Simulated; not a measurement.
**Methyldiphenylsulfonium chloride (C₁₃H₁₃ClS): single points with varied inputs**

Aim: run methyldiphenylsulfonium chloride (C₁₃H₁₃ClS) under a spread of inputs, and see what each costs and gives.

The runs use an electronic-structure code, Gaussian basis; the settings change from run to run.

4 further runs of the same task are left out: 4 that didn't finish. Runs told in other sessions of the task aren't counted.

### 1 The relaxed structure

An earlier r2SCAN-D4/def2-SVP relaxation fixed the geometry.

SMILES `C[S+](c1ccccc1)c1ccccc1.[Cl-]`, 28 atoms, charge 0, spin multiplicity 1.

Atoms are counted from 1 here; the program's logs count them from 0.

Bond lengths: C1–S2 1.821 Å, C1–H15 1.098 Å, C1–H16 1.098 Å, C1–H17 1.099 Å, S2–C3 1.876 Å, S2–C9 1.805 Å, C3–C4 1.400 Å, C3–C8 1.396 Å, C4–C5 1.396 Å, C4–H18 1.095 Å, C5–C6 1.401 Å, C5–H19 1.094 Å, C6–C7 1.396 Å, C6–H20 1.094 Å, C7–C8 1.401 Å, C7–H21 1.094 Å, C8–H22 1.095 Å, C9–C10 1.397 Å and more. Angles: S2–C1–H15 109.4°, S2–C1–H16 104.9°, S2–C1–H17 105.5°, H15–C1–H16 113.6°, H15–C1–H17 110.3°, H16–C1–H17 112.6°, C1–S2–C3 93.8°, C1–S2–C9 106.6°, C3–S2–C9 95.8°, S2–C3–C4 124.0°, S2–C3–C8 115.1°, C4–C3–C8 120.8°, C3–C4–C5 119.3°, C3–C4–H18 120.5°, C5–C4–H18 120.2°, C4–C5–C6 120.2°, C4–C5–H19 119.7°, C6–C5–H19 120.1° and more.

### 2 PBE/6-31++G**

This run has D3(BJ) with three-body dispersion, the search for lower states set to off.

The input, in.yaml:

```yaml
crystal:
  periodic: [false, false, false]
  atoms:
    - {symbol: C, position_ang: [-0.716568, -2.472918, -0.429911]}
    - {symbol: S, position_ang: [0.151404, -1.090952, -1.237312]}
    - {symbol: C, position_ang: [-1.175313, 0.160605, -0.800340]}
    - {symbol: C, position_ang: [-1.497202, 0.536387, 0.509006]}
    - {symbol: C, position_ang: [-2.530865, 1.450416, 0.723448]}
    - {symbol: C, position_ang: [-3.234260, 1.986253, -0.362823]}
    - {symbol: C, position_ang: [-2.902845, 1.610809, -1.666390]}
    - {symbol: C, position_ang: [-1.866869, 0.694897, -1.888911]}
    - {symbol: C, position_ang: [1.371635, -0.485924, -0.052756]}
    - {symbol: C, position_ang: [1.701784, 0.869524, -0.126461]}
    - {symbol: C, position_ang: [2.663003, 1.380177, 0.751564]}
    - {symbol: C, position_ang: [3.264526, 0.544769, 1.695770]}
    - {symbol: C, position_ang: [2.921739, -0.810878, 1.751244]}
    - {symbol: C, position_ang: [1.983712, -1.342900, 0.863822]}
    - {symbol: H, position_ang: [-0.799328, -2.272394, 0.646750]}
    - {symbol: H, position_ang: [-0.115235, -3.360402, -0.666427]}
    - {symbol: H, position_ang: [-1.713874, -2.503194, -0.890680]}
    - {symbol: H, position_ang: [-0.935510, 0.131679, 1.356902]}
    - {symbol: H, position_ang: [-2.787608, 1.749563, 1.744010]}
    - {symbol: H, position_ang: [-4.040779, 2.704161, -0.188833]}
    - {symbol: H, position_ang: [-3.447232, 2.033047, -2.515982]}
    - {symbol: H, position_ang: [-1.596382, 0.397407, -2.907643]}
    - {symbol: H, position_ang: [1.214094, 1.524922, -0.853363]}
    - {symbol: H, position_ang: [2.936785, 2.437224, 0.692991]}
    - {symbol: H, position_ang: [4.012074, 0.947678, 2.384795]}
    - {symbol: H, position_ang: [3.405923, -1.471619, 2.475782]}
    - {symbol: H, position_ang: [1.777601, -2.414229, 0.832363]}
    - {symbol: Cl, position_ang: [1.955583, -2.934099, -1.840605]}
basis:
  gaussian: {orbitals: "6-31++G**"}
hamiltonian: {xc: {name: PBE}, dispersion: d3bjatm}
scf: {lower_state_search: off}
```

Started as:

```
dft run in.yaml --threads 4 --pin off --events-out ev --progress --plain --max-ram 6963MiB
```

Log:

```text
Functional definition: PBE
  name "PBE"
  cite "Perdew, Burke & Ernzerhof, Phys. Rev. Lett. 77, 3865 (1996) doi:10.1103/PhysRevLett.77.3865"
  parent pbe
  parameter kappa = 0.804
  parameter beta = 0.06672455060314922
  exchange = pbe_x(kappa = kappa, mu = beta*pi^2/3)
  correlation = pbe_c(beta = beta)
these checks for a lower state are left out or cut short: stability, starts, cluster_reference, orbital_swaps, neighbouring_geometries, increment
3761 factors; their error is unknown
mean field evaluation 1: about -36972.4699 eV, gradient 1.4e2 eV
mean field evaluation 2: about -36532.9616 eV, gradient 3.7e2 eV
mean field evaluation 4: about -37011.0538 eV, gradient 6.2e1 eV
mean field evaluation 8: about -37022.3846 eV, gradient 2.8e0 eV
mean field evaluation 16: about -37022.3899 eV, gradient 9.4e-1 eV
mean field -37022.13888129 eV, -1360.5385093803 hartree, gradient 1.5e-6 eV, S^2 0.000000; 0 other end points of the search recorded, 0 dependent functions left out
reference -37022.13902801 eV, -1360.5385147722 hartree; 62, 62 occupied and 309, 309 virtual orbitals, 3761 factors
Total energy: -37023.24128205 eV, -1360.5790218609 hartree
Checks for a lower state left out: stability, starts, cluster_reference, orbital_swaps, neighbouring_geometries, increment
```

Run time: 9 s. Hardware: 4 threads of Arm Neoverse V2, shared host; peak memory 1.1 GiB.

### 3 B97M-V/STO-3G

This run has charge -1, multiplicity 2, restricted open-shell orbitals, coordinates scaled by 1.25, density fitting with def2-universal-jkfit, high accuracy.

The input, in.yaml:

```yaml
crystal:
  periodic: [false, false, false]
  atoms:
    - {symbol: C, position_ang: [-0.895711, -3.091147, -0.537388]}
    - {symbol: S, position_ang: [0.189255, -1.363690, -1.546639]}
    - {symbol: C, position_ang: [-1.469141, 0.200756, -1.000425]}
    - {symbol: C, position_ang: [-1.871503, 0.670483, 0.636257]}
    - {symbol: C, position_ang: [-3.163581, 1.813020, 0.904310]}
    - {symbol: C, position_ang: [-4.042825, 2.482816, -0.453528]}
    - {symbol: C, position_ang: [-3.628556, 2.013511, -2.082988]}
    - {symbol: C, position_ang: [-2.333586, 0.868621, -2.361139]}
    - {symbol: C, position_ang: [1.714544, -0.607404, -0.065945]}
    - {symbol: C, position_ang: [2.127230, 1.086905, -0.158077]}
    - {symbol: C, position_ang: [3.328754, 1.725222, 0.939454]}
    - {symbol: C, position_ang: [4.080657, 0.680962, 2.119712]}
    - {symbol: C, position_ang: [3.652174, -1.013598, 2.189055]}
    - {symbol: C, position_ang: [2.479640, -1.678625, 1.079777]}
    - {symbol: H, position_ang: [-0.999160, -2.840492, 0.808437]}
    - {symbol: H, position_ang: [-0.144043, -4.200503, -0.833034]}
    - {symbol: H, position_ang: [-2.142343, -3.128993, -1.113350]}
    - {symbol: H, position_ang: [-1.169388, 0.164599, 1.696128]}
    - {symbol: H, position_ang: [-3.484510, 2.186954, 2.180012]}
    - {symbol: H, position_ang: [-5.050974, 3.380202, -0.236041]}
    - {symbol: H, position_ang: [-4.309041, 2.541308, -3.144977]}
    - {symbol: H, position_ang: [-1.995478, 0.496759, -3.634554]}
    - {symbol: H, position_ang: [1.517617, 1.906153, -1.066704]}
    - {symbol: H, position_ang: [3.670981, 3.046530, 0.866238]}
    - {symbol: H, position_ang: [5.015092, 1.184597, 2.980994]}
    - {symbol: H, position_ang: [4.257404, -1.839523, 3.094728]}
    - {symbol: H, position_ang: [2.222001, -3.017787, 1.040454]}
    - {symbol: Cl, position_ang: [2.444479, -3.667624, -2.300756]}
basis:
  gaussian: {orbitals: STO-3G, fitting: {mean_field: def2-universal-jkfit}}
total_charge: -1
magnetization: {spin_polarized: false, initial_magnetization: 1}
hamiltonian: {xc: {name: B97M-V}}
accuracy: high
scf: {omitted_lower_state_checks: [starts]}
output: {forces: true}
```

The command is unchanged.

Log, shortened:

```text
Functional definition: B97M-V
  name "B97M-V"
  cite "Mardirossian & Head-Gordon, J. Chem. Phys. 142, 074111 (2015) doi:10.1063/1.4907719"
  cite "Becke, J. Chem. Phys. 107, 8554 (1997) doi:10.1063/1.475007"
  cite "Vydrov & Van Voorhis, J. Chem. Phys. 133, 244103 (2010) doi:10.1063/1.3521275"
  # Of w^i u^j: cxij and so on, Table III.
[...]
  gx(w, u) = cx00 + cx01*u + cx02*u^2 + (cx10 + cx11*u)*w
  gss(w, u) = css00 + css02*u^2 + css10*w + (css32*w^3 + css42*w^4)*u^2
  gos(w, u) = cos00 + cos01*u + cos03*u^3 + cos10*w + cos32*w^3*u^2
[...]
      + integral(e_c_pw_mod_opposite_spin*gos(b97_w_opposite, b97_u_opposite)) + vv10(b, c)
[...]
1465 factors; integrals over basis functions are off by at most 9.1e-3 eV
[...]
mean field -36587.17240786 eV, -1344.5537863127 hartree, gradient 1.3e-8 eV, S^2 0.750000; 0 other end points of the search recorded, 0 dependent functions left out
[...]
Atom 19 at    -5.050974     3.380202    -0.236041 Å, force     3.960231    -3.537084    -0.853761 eV/Å
Atom 20 at    -4.309041     2.541308    -3.144977 Å, force     2.502697    -1.931095     4.158687 eV/Å
Atom 21 at    -1.995478     0.496759    -3.634554 Å, force    -1.400188     1.516833     4.987936 eV/Å
Atom 22 at     1.517617     1.906153    -1.066704 Å, force     2.398684    -3.235777     3.638444 eV/Å
Atom 23 at     3.670981     3.046530     0.866238 Å, force    -1.238187    -5.128376     0.363030 eV/Å
Atom 24 at     5.015092     1.184597     2.980994 Å, force    -3.661649    -1.997126    -3.425930 eV/Å
Atom 25 at     4.257404    -1.839523     3.094728 Å, force    -2.253777     3.283185    -3.491003 eV/Å
Atom 26 at     2.222001    -3.017787     1.040454 Å, force     1.018678     5.345457     0.174929 eV/Å
Atom 27 at     2.444479    -3.667624    -2.300756 Å, force    -0.752278     0.492485     0.346646 eV/Å
Dipole moment:    -1.064653     1.133091     0.925227 e Å
Checks for a lower state left out: starts
```

It took 2.9 min on 4 threads of Arm Neoverse V2, shared host; peak memory 2.2 GiB.

Largest force 5.444 eV/Å.

### 4 r2SCAN/6-31G*

The input, in.yaml:

```yaml
crystal:
  periodic: [false, false, false]
  atoms:
    - {symbol: C, position_ang: [-0.716568, -2.472918, -0.429911]}
    - {symbol: S, position_ang: [0.151404, -1.090952, -1.237312]}
    - {symbol: C, position_ang: [-1.175313, 0.160605, -0.800340]}
    - {symbol: C, position_ang: [-1.497202, 0.536387, 0.509006]}
    - {symbol: C, position_ang: [-2.530865, 1.450416, 0.723448]}
    - {symbol: C, position_ang: [-3.234260, 1.986253, -0.362823]}
    - {symbol: C, position_ang: [-2.902845, 1.610809, -1.666390]}
    - {symbol: C, position_ang: [-1.866869, 0.694897, -1.888911]}
    - {symbol: C, position_ang: [1.371635, -0.485924, -0.052756]}
    - {symbol: C, position_ang: [1.701784, 0.869524, -0.126461]}
    - {symbol: C, position_ang: [2.663003, 1.380177, 0.751564]}
    - {symbol: C, position_ang: [3.264526, 0.544769, 1.695770]}
    - {symbol: C, position_ang: [2.921739, -0.810878, 1.751244]}
    - {symbol: C, position_ang: [1.983712, -1.342900, 0.863822]}
    - {symbol: H, position_ang: [-0.799328, -2.272394, 0.646750]}
    - {symbol: H, position_ang: [-0.115235, -3.360402, -0.666427]}
    - {symbol: H, position_ang: [-1.713874, -2.503194, -0.890680]}
    - {symbol: H, position_ang: [-0.935510, 0.131679, 1.356902]}
    - {symbol: H, position_ang: [-2.787608, 1.749563, 1.744010]}
    - {symbol: H, position_ang: [-4.040779, 2.704161, -0.188833]}
    - {symbol: H, position_ang: [-3.447232, 2.033047, -2.515982]}
    - {symbol: H, position_ang: [-1.596382, 0.397407, -2.907643]}
    - {symbol: H, position_ang: [1.214094, 1.524922, -0.853363]}
    - {symbol: H, position_ang: [2.936785, 2.437224, 0.692991]}
    - {symbol: H, position_ang: [4.012074, 0.947678, 2.384795]}
    - {symbol: H, position_ang: [3.405923, -1.471619, 2.475782]}
    - {symbol: H, position_ang: [1.777601, -2.414229, 0.832363]}
    - {symbol: Cl, position_ang: [1.955583, -2.934099, -1.840605]}
basis:
  gaussian: {orbitals: "6-31G*"}
hamiltonian: {xc: {name: r2SCAN}}
output: {forces: true}
```

The command is unchanged.

Log, shortened:

```text
Functional definition: r2SCAN
  name "r2SCAN"
  cite "Furness, Kaplan, Ning, Perdew & Sun, J. Phys. Chem. Lett. 11, 8208 (2020) doi:10.1021/acs.jpclett.0c02405"
  cite "Furness, Kaplan, Ning, Perdew & Sun, J. Phys. Chem. Lett. 11, 9248 (2020) doi:10.1021/acs.jpclett.0c03077"
  parent r2scan
[...]
3128 factors; their error is unknown
[...]
mean field -37038.98934925 eV, -1361.1577526562 hartree, gradient 2.6e-5 eV, S^2 0.000000; 0 other end points of the search recorded, 0 dependent functions left out
[...]
reference -37038.98936137 eV, -1361.1577531015 hartree; 62, 62 occupied and 197, 197 virtual orbitals, 3128 factors
Total energy: -37038.98936137 eV, -1361.1577531015 hartree
Atom 0 at    -0.716568    -2.472918    -0.429911 Å, force    -0.035288    -0.092687     0.054974 eV/Å
Atom 1 at     0.151404    -1.090952    -1.237312 Å, force    -0.155223     0.257295     0.041074 eV/Å
[...]
Atom 18 at    -2.787608     1.749563     1.744010 Å, force     0.047733    -0.054554    -0.178932 eV/Å
Atom 19 at    -4.040779     2.704161    -0.188833 Å, force     0.141640    -0.126882    -0.031817 eV/Å
Atom 20 at    -3.447232     2.033047    -2.515982 Å, force     0.099435    -0.075193     0.148791 eV/Å
Atom 21 at    -1.596382     0.397407    -2.907643 Å, force    -0.048603     0.057473     0.181181 eV/Å
Atom 22 at     1.214094     1.524922    -0.853363 Å, force     0.086624    -0.122454     0.135706 eV/Å
Atom 23 at     2.936785     2.437224     0.692991 Å, force    -0.050793    -0.189530     0.009302 eV/Å
Atom 24 at     4.012074     0.947678     2.384795 Å, force    -0.130925    -0.070701    -0.122159 eV/Å
Atom 25 at     3.405923    -1.471619     2.475782 Å, force    -0.086823     0.119083    -0.136205 eV/Å
Atom 26 at     1.777601    -2.414229     0.832363 Å, force     0.038876     0.207968     0.042780 eV/Å
Atom 27 at     1.955583    -2.934099    -1.840605 Å, force     0.209897    -0.182074    -0.218257 eV/Å
Dipole moment:    -1.165195     1.213717     0.968306 e Å
```

It took 17 s on 4 threads of Arm Neoverse V2, shared host.

Largest force 0.353 eV/Å, dipole 9.32 D.

### 5 The runs in one table

| level | charge | multiplicity | geometry | functions | energy (eV) | time |
| --- | --- | --- | --- | --- | --- | --- |
| PBE/6-31++G** | 0 | 1 | relaxed | 371 | -37023.241 | 9 s |
| B97M-V/STO-3G | -1 | 2 | scaled | 96 | -36587.172 | 2.9 min |
| r2SCAN/6-31G* | 0 | 1 | relaxed | 259 | -37038.989 | 17 s |

### 6 Summary of results

```
                                         quantity                   value
                                             runs                       3
                                         quickest      PBE/6-31++G**, 9 s
                                          slowest  B97M-V/STO-3G, 2.9 min
spread of total energies, same state and geometry                 15.7 eV
```

What this shows: B97M-V/STO-3G took 19 times as long as PBE/6-31++G**. The jobs differ in tasks and options as well as level. At the r2SCAN-D4/def2-SVP geometry and in the same state, the sound runs without point charges leave forces up to 0.35 eV/Å (r2SCAN/6-31G*).
